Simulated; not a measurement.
# TiGe6Mo2: further runs on a relaxed guess

Aim: for this structure of TiGe6Mo2, see whether it has a gap, which orbitals make up the states near it and how charge is shared, tighten the relaxation and compute its phonons.

Computed with an electronic-structure code (DFT PBE, scalar-relativistic, plane waves, PAW, unless a step's input says otherwise).

2 further runs of the same task are left out: 1 that didn't finish, 1 set aside as unsound or not needed.

**1. The system as given**

Symmetry: I4/mmm, No. 139, tetragonal system. Conventional cell: a = 3.337 Å, b = 3.337 Å, c = 25.271 Å, α = 90.00°, β = 90.00°, γ = 90.00°. Ti (site symmetry 4/mmm) is surrounded by 10 Ge at 2.75 to 2.87 Å. Around Ge (site symmetry 4mm) lie 4 Ti at 2.75 Å and 5 Ge at 2.77 to 2.83 Å and 1 Mo at 2.83 Å. Ge (site symmetry 4mm) has 5 Ge at 2.70 to 2.79 Å and 5 Mo at 2.71 to 2.81 Å as nearest neighbours. Around Ge (site symmetry 4mm) lie 5 Ge at 2.70 to 2.77 Å and 4 Mo at 2.73 Å and 1 Ti at 2.87 Å. Mo (site symmetry 4mm) is surrounded by 10 Ge at 2.71 to 2.83 Å.

As a file:

```
CELL_PARAMETERS angstrom
-1.66867 1.66867 12.63525
1.66867 -1.66867 12.63525
1.66867 1.66867 -12.63525
ATOMIC_POSITIONS crystal
Ti 0.50000 0.50000 0.00000
Ge 0.05593 0.05593 0.00000
Ge 0.72066 0.72066 0.00000
Ge 0.38633 0.38633 0.00000
Ge 0.94407 0.94407 0.00000
Ge 0.61367 0.61367 0.00000
Ge 0.27934 0.27934 0.00000
Mo 0.83189 0.83189 0.00000
Mo 0.16811 0.16811 0.00000
```

The cell was relaxed beforehand at this level, from a generated guess; it is a trial structure. At a tolerance of 0.05 Å it has space group I4/mmm (No. 139); it has 15.64 Å³/atom, an uncorrected energy of -0.20 eV/atom over the elements.

**2. Bands, states and charges**

input.yaml

```yaml
crystal:
  lattice:
    - [-1.6686710328, 1.6686710328, 12.635250883]
    - [1.6686710328, -1.6686710328, 12.635250883]
    - [1.6686710328, 1.6686710328, -12.635250883]
  atoms:
    - { symbol: Ti, position: [0.5, 0.5, 0.0] }
    - { symbol: Ge, position: [0.0559274409, 0.0559274409, 0.0] }
    - { symbol: Ge, position: [0.7206581876, 0.7206581876, 0.0] }
    - { symbol: Ge, position: [0.3863348894, 0.3863348894, 0.0] }
    - { symbol: Ge, position: [0.9440725591, 0.9440725591, 0.0] }
    - { symbol: Ge, position: [0.6136651106, 0.6136651106, 0.0] }
    - { symbol: Ge, position: [0.2793418124, 0.2793418124, 0.0] }
    - { symbol: Mo, position: [0.8318899071, 0.8318899071, 0.0] }
    - { symbol: Mo, position: [0.1681100929, 0.1681100929, 0.0] }
basis:
  ecutwfc: 420
kpoints:
  mp_grid: { grid: [16, 16, 16] }
  band_path:
    path:
      - [[0.0, 0.0, 0.0], [0.0, 0.0, 0.5], [0.25, 0.25, 0.25], [0.0, 0.5, 0.0], [0.0, 0.0, 0.0], [0.5, 0.5, -0.5], [0.25436027, 0.74563973, -0.25436027]]
      - [[-0.25436027, 0.25436027, 0.25436027], [0.0, 0.0, 0.0]]
      - [[0.0, 0.0, 0.5], [-0.00872055, 0.00872055, 0.5]]
      - [[0.5, 0.5, -0.00872055], [0.5, 0.5, -0.5]]
    npoints: 14
hamiltonian:
  xc: pbe
scf:
  occupations: { method: gaussian, width: 0.1 }
  n_extra_bands: 22
output:
  forces: true
  stress: true
  eigenvalues: true
  populations: true
  dos: { projected: true, de: 0.02, nscf_kmesh: { grid: [20, 20, 20] } }
  bader: true
  write_density: true
  write_potential: true
  elf: true
  volumetric_format: npy
```

The run is started by

```bash
$ dft run input.yaml --threads 4 --pin off --max-ram 8192MiB --backend cpu --events-out ev --progress --plain --runs-dir out
```

The program printed:

```text
Warning: RAYON_NUM_THREADS=4 ignored (pool sized by the plan → 4); use --threads N
basis.fft_grid_basis auto: the FFT boxes are laid along the combinations [[1, -1, 0], [0, 1, 0], [1, 0, 1]] of the cell's own vectors, 4.720, 12.854 and 3.337 Å long. The dense box has 32×90×24 points. Along the cell's own vectors, as sized, it would have 90×90×90, 10.55 times as many. Of the 16 symmetry operations that the crystal satisfies within crystal.symmetry.tolerance (time reversal apart; of a slab, those that keep its plane) the dense box along the cell's own vectors carries 16, and the one as laid loses 14 of those. basis.fft_grid_basis: typed keeps the cell's own vectors: state it where this run's energies or levels are differenced outside the engine with another run's, or held beside a run that keeps those vectors. Those combinations have planes normal to reciprocal vector 3, as the cell's own vectors have. Each planar average written beside output.write_density, output.write_potential has a row for each plane of the box: 24. The volumetric files lie along those combinations, not along the cell's own vectors: a cube or XSF file states them, and fields.json those of NumPy files.
scf.n_extra_bands = 22 over 62 filled bands (N_el = 124.0): the run solves 84 bands
Engine: dft, x86_64-unknown-linux-gnu
Pseudopotentials: kind: paw
Pseudopotential: Ti, paw, valence charge 12, recommended cutoff 420 eV (normal), Ti.paw
Pseudopotential: Ge, paw, valence charge 14, recommended cutoff 420 eV (normal), Ge.paw
Pseudopotential: Mo, paw, valence charge 14, recommended cutoff 420 eV (normal), Mo.paw
Functional definition: PBE
  parameter kappa = 0.804
  parameter beta = 0.06672455060314922
  exchange = pbe_x(kappa = kappa, mu = beta*pi^2/3)
  correlation = pbe_c(beta = beta)
Crystal: 9 atoms, lattice volume = 140.730 Å³
Basis set: ecut = 420 eV, 2743 PW (Γ), FFT grids on a1−a2, a2, a1+a3, exchange–correlation on 64×180×48 points (8 copies of the dense FFT grid, shifted against one another)
Bands: 84, of which v1, the nominal top of the filled ones, is band 62 counted from 1 (61 counted from 0)
Symmetry: 16 space group operations
Space group: I4/mmm (ITA 139), of the structure as read, at distance tolerance 5.2e-5 Å
k-points: 349 of 4096
Non-local potential: Ti, projectors of the file, l = 0: 3, l = 1: 2, l = 2: 3, l = 3: 1
Non-local potential: Ge, projectors of the file, l = 0: 2, l = 1: 2, l = 2: 3, l = 3: 1
Non-local potential: Mo, projectors of the file, l = 0: 3, l = 1: 2, l = 2: 2, l = 3: 1
PAW form: soft (Blöchl's): semilocal exchange-correlation on the pseudo side does not see the compensation charge
PAW one-centre angular grid: Ti, 590 points (default); XC on 64 Gauss nodes
PAW one-centre angular grid: Ge, 590 points (default); XC on 64 Gauss nodes
PAW one-centre angular grid: Mo, 590 points (default); XC on 64 Gauss nodes
Initial density: superposition of atomic densities (neutral atoms: chi_scale 0, normalization atom), corrected by the library's trained network
Initial wavefunctions: pseudopotential atomic-orbital guess
Functional: x = pbe(κ = 0.804, μ = 0.2195149727645171), c = pbe(β = 0.06672455060314922)
SCF iter   1: F=—  HF=-38183.384965 eV  |F-HF|=—  |Δ(HF+E_count)|=         —  Δρ=4.30e-3  dr2=2.35e-2  ethr=1.77e-3  ⟨swp⟩=5.0  Hψ=97505  notcnv=0  defer=1724
preconditioner: auto → Kerker (q_TF=auto, 2.671 Å⁻¹)  [metal: Δε(μ)=0.009 eV  Ē_g=20.677 eV  σ=0.100 eV  W_gap=0.05  n_scr=46 (ndim 8)  ℏωp=31.3 eV  f_vac=0.000  D(μ)=2.95/eV (n_scr^D=14)]
SCF iter   2: F=—  HF=-38183.386162 eV  |F-HF|=—  |Δ(HF+E_count)|=   1.20e-3  Δρ=2.48e-3  dr2=8.56e-3  ethr=1.90e-5  ⟨swp⟩=2.0  Hψ=37611  notcnv=0  defer=1888
SCF iter   3: F=—  HF=-38183.385305 eV  |F-HF|=—  |Δ(HF+E_count)|=   8.56e-4  Δρ=4.46e-4  dr2=7.23e-4  ethr=6.90e-6  ⟨swp⟩=2.0  Hψ=30080  notcnv=0  defer=1888
SCF iter   4: F=—  HF=-38183.385152 eV  |F-HF|=—  |Δ(HF+E_count)|=   1.53e-4  Δρ=1.69e-4  dr2=8.28e-5  ethr=5.83e-7  ⟨swp⟩=2.0  Hψ=38677  notcnv=0  defer=1888
SCF iter   5: F=—  HF=-38183.385120 eV  |F-HF|=—  |Δ(HF+E_count)|=   3.26e-5  Δρ=7.26e-5  dr2=7.88e-6  ethr=6.68e-8  ⟨swp⟩=2.0  Hψ=39052  notcnv=0  defer=1888
SCF iter   6: F=—  HF=-38183.385120 eV  |F-HF|=—  |Δ(HF+E_count)|=   2.56e-7  Δρ=1.36e-5  dr2=8.19e-7  ethr=6.36e-9  ⟨swp⟩=2.0  Hψ=29472  notcnv=0  defer=1888
SCF iter   7: F=-38183.385120 eV  HF=-38183.385120 eV  |F-HF|=8.31e-8  |Δ(HF+E_count)|=   1.56e-8  Δρ=3.08e-6  dr2=9.17e-8  ethr=8.06e-11  ⟨swp⟩=10.7  Hψ=188712  notcnv=0
SCF 1 converged in 7 iterations: F = -38183.385120 eV  dr2 = 9.17e-8
NSCF: frozen V_eff on 130 k-points
NSCF: frozen V_eff on 641 k-points
SCF converged after 7 iterations
Free energy (F): -38183.385120 eV
Harris-Foulkes:  -38183.385120 eV  (|F-HF|=8.31e-8)
Internal energy: -38183.370507 eV  (E = F + TS)
E sigma→0 (E₀):  -38183.377814 eV
Entropy (-TS):   -0.014613 eV (-1.624 meV/atom)
Fermi energy:    15.363563 eV
--- Per-component energies (eV) ---
  E_band       = -696.542463
  E_kinetic    = 1830.492925
  E_local      = -14323.137982  (includes V_loc(G=0)·N_el)
  E_nonlocal   = 2804.932247
  E_hartree    = 6150.197502
  E_xc         = -923.533301
  E_vxc        = -975.648335  (∫ρ·V_xc dr)
  E_paw        = -19568.617467  (= ΣΔE_a)
  E_vpaw       = -2333.577462  (= ΣTr[D̂ρ^β])
  E_aug_tail   = 0.002239  (compensation charges beyond the density's cutoff)
  E_ewald      = -14153.706671
  E_smearing   = -0.014613  (= −TS)
  E_closure    = -0.000000  (closes the sum)
  Σ components = -38183.385120   (vs F -38183.385120, Δ=0.00e0)
--- Forces (eV/Å), atoms counted from 1 ---
  atom   1  Ti     0.00000000    -0.00000000    -0.00000000
  atom   2  Ge     0.00000000     0.00000000     0.00031447
  atom   3  Ge     0.00000000     0.00000000    -0.00057068
  atom   4  Ge     0.00000000     0.00000000     0.00122574
  atom   5  Ge    -0.00000000    -0.00000000    -0.00031447
  atom   6  Ge     0.00000000     0.00000000    -0.00122574
  atom   7  Ge     0.00000000     0.00000000     0.00057068
  atom   8  Mo    -0.00000000     0.00000000     0.00000976
  atom   9  Mo    -0.00000000     0.00000000    -0.00000976
  max |Σ_I F_I| component: 1.08e-18 eV/Å
--- Stress (GPa, compression-positive) ---
        0.002522       0.000000       0.000000
        0.000000       0.002522      -0.000000
        0.000000       0.000000       0.016753
  P = ⅓ Tr σ = 0.0073 GPa (0.073 kbar)
--- Band table (eV; the first three rows and the last of 349) ---
  k-point 0: bands = ["-45.3559", "-45.3558", "-41.2084", "-19.4717", "-19.4669", "-19.4132", "-19.4132", "-19.4132", "-19.4132", "-17.5560", "-17.4260", "-17.4260", "-9.0760", "-9.0668", "-9.0595", "-9.0436", "-9.0436", "-9.0233", "-8.9817", "-8.9712", "-8.9712", "-8.9631", "-8.9629", "-8.9546", "-8.9538", "-8.9472", "-8.9356", "-8.9356", "-8.9326", "-8.9326", "-8.9242", "-8.9240", "-8.8635", "-8.8441", "-8.8399", "-8.8332", "-8.8332", "-8.8130", "-8.8129", "-8.8129", "-8.8100", "-8.8027", "2.4389", "3.3026", "3.4380", "6.4072", "6.8071", "10.1882", "10.7324", "12.8995", "13.0028", "13.5634", "13.5634", "14.0892", "14.2590", "14.2590", "14.8110", "14.8573", "14.9661", "14.9661", "15.9652", "15.9801", "16.5963", "16.5963", "16.6772", "16.7214", "16.8478", "16.8478", "17.2603", "18.2698", "18.8424", "19.3492", "19.3492", "20.0763", "20.0763", "20.5517", "20.6174", "20.8952", "21.9617", "22.2194", "23.0267", "23.0267", "23.2644", "23.2644"]
  k-point 1: bands = ["-45.3552", "-45.3551", "-41.2078", "-19.4701", "-19.4655", "-19.4191", "-19.4191", "-19.4185", "-19.4184", "-17.5550", "-17.4299", "-17.4295", "-9.0749", "-9.0649", "-9.0609", "-9.0445", "-9.0425", "-9.0235", "-8.9833", "-8.9739", "-8.9703", "-8.9606", "-8.9596", "-8.9554", "-8.9552", "-8.9470", "-8.9372", "-8.9357", "-8.9337", "-8.9325", "-8.9221", "-8.9221", "-8.8650", "-8.8449", "-8.8395", "-8.8333", "-8.8313", "-8.8157", "-8.8122", "-8.8122", "-8.8086", "-8.8008", "2.5488", "3.4055", "3.5348", "6.4960", "6.8841", "10.2832", "10.5949", "12.7822", "12.9672", "13.3754", "13.7011", "13.9089", "13.9522", "14.0114", "14.5468", "14.7028", "14.8313", "14.8793", "15.5752", "15.7399", "16.2794", "16.6295", "16.7653", "16.8129", "17.0051", "17.4861", "17.7226", "17.8068", "18.7058", "19.3457", "19.3508", "19.6783", "20.6820", "20.9724", "20.9833", "21.6707", "22.0891", "22.1809", "22.3787", "22.5431", "23.4012", "23.4190"]
  k-point 2: bands = ["-45.3530", "-45.3529", "-41.2061", "-19.4658", "-19.4618", "-19.4354", "-19.4353", "-19.4333", "-19.4333", "-17.5521", "-17.4409", "-17.4395", "-9.0716", "-9.0654", "-9.0614", "-9.0458", "-9.0378", "-9.0237", "-8.9859", "-8.9794", "-8.9679", "-8.9593", "-8.9591", "-8.9549", "-8.9517", "-8.9479", "-8.9378", "-8.9361", "-8.9350", "-8.9318", "-8.9178", "-8.9177", "-8.8675", "-8.8454", "-8.8381", "-8.8347", "-8.8273", "-8.8208", "-8.8110", "-8.8105", "-8.8055", "-8.7985", "2.8732", "3.7097", "3.8225", "6.7381", "7.0946", "10.2977", "10.5395", "12.4355", "12.7655", "12.8966", "12.9891", "13.2157", "13.6435", "14.0338", "14.4143", "14.5221", "14.7012", "14.7343", "14.8297", "15.1771", "16.1267", "16.7119", "16.7296", "16.8044", "16.8811", "17.3045", "18.4836", "18.5552", "18.6743", "19.3044", "19.3202", "19.3238", "21.2160", "21.2466", "21.8011", "21.9939", "21.9957", "22.0983", "22.1923", "23.2658", "24.1284", "24.1500"]
  k-point 348: bands = ["-45.3559", "-45.3558", "-41.2084", "-19.4717", "-19.4669", "-19.4132", "-19.4132", "-19.4132", "-19.4132", "-17.5560", "-17.4260", "-17.4260", "-9.0767", "-9.0668", "-9.0595", "-9.0436", "-9.0436", "-9.0215", "-8.9817", "-8.9708", "-8.9708", "-8.9638", "-8.9622", "-8.9553", "-8.9529", "-8.9474", "-8.9391", "-8.9391", "-8.9368", "-8.9296", "-8.9296", "-8.9100", "-8.8666", "-8.8441", "-8.8399", "-8.8333", "-8.8333", "-8.8130", "-8.8128", "-8.8128", "-8.8100", "-8.8021", "2.5779", "2.8156", "3.9609", "5.6354", "8.1958", "8.5525", "12.4818", "12.8982", "12.9892", "13.0044", "13.5891", "13.5891", "14.1321", "14.1321", "14.5860", "14.8104", "15.4249", "15.4249", "15.7103", "15.7103", "15.9652", "15.9801", "16.8853", "17.0102", "17.2603", "18.0721", "18.0721", "18.1567", "18.1567", "18.3027", "19.4694", "20.1142", "20.3416", "21.1378", "21.1859", "21.1859", "21.3509", "21.6610", "21.6610", "22.6608", "24.2779", "24.3859"]
--- Löwdin populations: 9 sites ---
  site symbol       q [e]
     0     Ti     11.4789
     1     Ge     14.1735
     2     Ge     13.9840
     3     Ge     14.0092
     4     Ge     14.1735
     5     Ge     14.0092
     6     Ge     13.9840
     7     Mo     13.9067
     8     Mo     13.9067
  spilling = 0.003018 (of n_electrons = 124.000000)
--- Bader charges: 9 sites ---
  site symbol  charge [e]  shift [e]
     0     Ti      1.1444     0.0057
     1     Ge     -0.5130     0.0026
     2     Ge     -0.1749     0.0001
     3     Ge     -0.2150     0.0003
     4     Ge     -0.5129     0.0026
     5     Ge     -0.2151     0.0003
     6     Ge     -0.1749     0.0001
     7     Mo      0.3307     0.0001
     8     Mo      0.3307     0.0001
  estimated error of the sums over rays = 7.2e-4 e
```

Run time: 97 s. Hardware: 4 threads of Intel Xeon 6975P-C (Granite Rapids), shared host; peak memory 4.4 GiB.

Site by site:

| atom | Löwdin electrons | Bader charge (e) | Bader volume (Å³) |
| --- | --- | --- | --- |
| Ti1 | 11.48 | +1.14 | 11.1 |
| Ge2 | 14.17 | -0.51 | 17.9 |
| Ge3 | 13.98 | -0.17 | 15.4 |
| Ge4 | 14.01 | -0.21 | 15.8 |
| Ge5 | 14.17 | -0.51 | 17.9 |
| Ge6 | 14.01 | -0.22 | 15.8 |
| Ge7 | 13.98 | -0.17 | 15.4 |
| Mo8 | 13.91 | +0.33 | 15.7 |
| Mo9 | 13.91 | +0.33 | 15.7 |

The Löwdin counts miss 0.37 of the 124 electrons, which the atomic orbitals do not span, so they are no charges.

bands.tsv at the labelled points (eV, zero at the Fermi level; the bands nearest the Fermi level):

| point | band 58 | band 59 | band 60 | band 61 | band 62 | band 63 | band 64 | band 65 |
| --- | --- | --- | --- | --- | --- | --- | --- | --- |
| Γ | -0.51 | -0.40 | -0.40 | 0.60 | 0.62 | 1.23 | 1.23 | 1.31 |
| X | -2.04 | -2.01 | -1.28 | -1.17 | -0.87 | -0.77 | 0.43 | 0.85 |
| P | -2.03 | -2.03 | -1.23 | -1.23 | -0.82 | -0.82 | 0.16 | 1.46 |
| N | -1.60 | -0.85 | -0.38 | -0.02 | 0.16 | 1.30 | 1.88 | 1.95 |
| Γ | -0.51 | -0.40 | -0.40 | 0.60 | 0.62 | 1.23 | 1.23 | 1.31 |
| M | -0.55 | 0.06 | 0.06 | 0.35 | 0.35 | 0.60 | 0.62 | 1.52 |
| S | -1.60 | -0.85 | -0.38 | 0.00 | 0.15 | 1.30 | 1.86 | 1.96 |
| S0 | -1.60 | -0.85 | -0.38 | 0.00 | 0.15 | 1.30 | 1.86 | 1.96 |
| Γ | -0.51 | -0.40 | -0.40 | 0.60 | 0.62 | 1.23 | 1.23 | 1.31 |
| X | -2.04 | -2.01 | -1.28 | -1.17 | -0.87 | -0.77 | 0.43 | 0.85 |
| R | -2.04 | -2.01 | -1.29 | -1.17 | -0.87 | -0.78 | 0.43 | 0.85 |
| G | -2.04 | -2.01 | -1.29 | -1.17 | -0.87 | -0.78 | 0.43 | 0.85 |
| M | -0.55 | 0.06 | 0.06 | 0.35 | 0.35 | 0.60 | 0.62 | 1.52 |

Counts of states by energy window (eV from the Fermi level), total and by projection:

```csv
from,to,total,Ti 3d,Ge 4s,Ge 4p,Mo 4d
-8,-7,1.97,0.07,1.05,0.53,0.26
-7,-6,1.21,0.05,0.70,0.27,0.17
-6,-5,1.55,0.03,0.21,0.95,0.24
-5,-4,3.94,0.15,0.26,2.66,0.69
-4,-3,3.15,0.13,0.41,1.60,0.83
-3,-2,5.51,0.21,0.41,2.35,2.27
-2,-1,8.86,0.78,0.33,3.47,4.01
-1,0,5.33,1.55,0.18,1.49,1.97
0,1,3.03,1.01,0.23,0.64,1.09
1,2,6.26,1.27,0.78,1.14,2.93
2,3,5.66,2.08,0.67,1.42,1.33
3,4,6.20,1.20,0.76,2.35,1.24
4,5,5.42,0.56,0.38,2.74,0.81
5,6,4.64,0.31,0.22,2.52,0.51
```

A further 92 or so states lie below the table's range.

The maps below are laid out on this run's own conventional cell (a, b, c = 3.337, 3.337, 25.271 Å).

Density in a lattice plane of the grid's cell (edges 3.34 and 25.27 Å, at 0.000 of the third edge), which holds Ti and Ge and Mo.

Ten even steps from '0' (0.11 e/Å³) to '9' (40.09 e/Å³):
```
900000
000000
100000
000000
000000
100000
000000
400000
000000
210001
000000
400000
000000
100000
000000
000000
100000
000000
900000
000000
```
Columns run along the first of these edges and rows up along the second, over one cell in 6 and 20 even steps from the bottom left corner. Atoms in the plane (fractional): Ti at (0.00, 0.50), Ge at (0.00, 0.06), Ge at (0.00, 0.72), Ge at (0.00, 0.39), Ge at (0.00, 0.94), Ge at (0.00, 0.61), Ge at (0.00, 0.28), Mo at (0.00, 0.83), Mo at (0.00, 0.17).

ELF in the same plane.

Values, 12 rows by 6 columns:
```
0.29 0.37 0.27 0.09 0.27 0.37
0.30 0.70 0.17 0.35 0.17 0.70
0.35 0.40 0.25 0.08 0.25 0.40
0.32 0.36 0.38 0.35 0.38 0.36
0.38 0.42 0.27 0.09 0.27 0.42
0.00 0.60 0.13 0.36 0.13 0.60
0.38 0.42 0.27 0.09 0.27 0.42
0.32 0.36 0.38 0.35 0.38 0.36
0.35 0.40 0.25 0.08 0.25 0.40
0.30 0.70 0.17 0.35 0.17 0.70
0.29 0.37 0.27 0.09 0.27 0.37
0.32 0.35 0.38 0.36 0.38 0.35
```
Columns run along the first of these edges and rows up along the second, over one cell in 6 and 12 even steps from the bottom left corner. Atoms in the plane (fractional): Ti at (0.00, 0.50), Ge at (0.00, 0.06), Ge at (0.00, 0.72), Ge at (0.00, 0.39), Ge at (0.00, 0.94), Ge at (0.00, 0.61), Ge at (0.00, 0.28), Mo at (0.00, 0.83), Mo at (0.00, 0.17).

Both are smooth fields of the valence electrons: close to the nuclei they are not physical.

Maxima of ELF outside the ion cores: 0.57 on the Ge–Ti line, 1.3 Å from Ge; 0.57 beside Ge, off the lines to its neighbours, 1.2 Å from Ge; 0.54 on the Ge–Mo line, 1.1 Å from Ge.

[end of part 1 of 2]
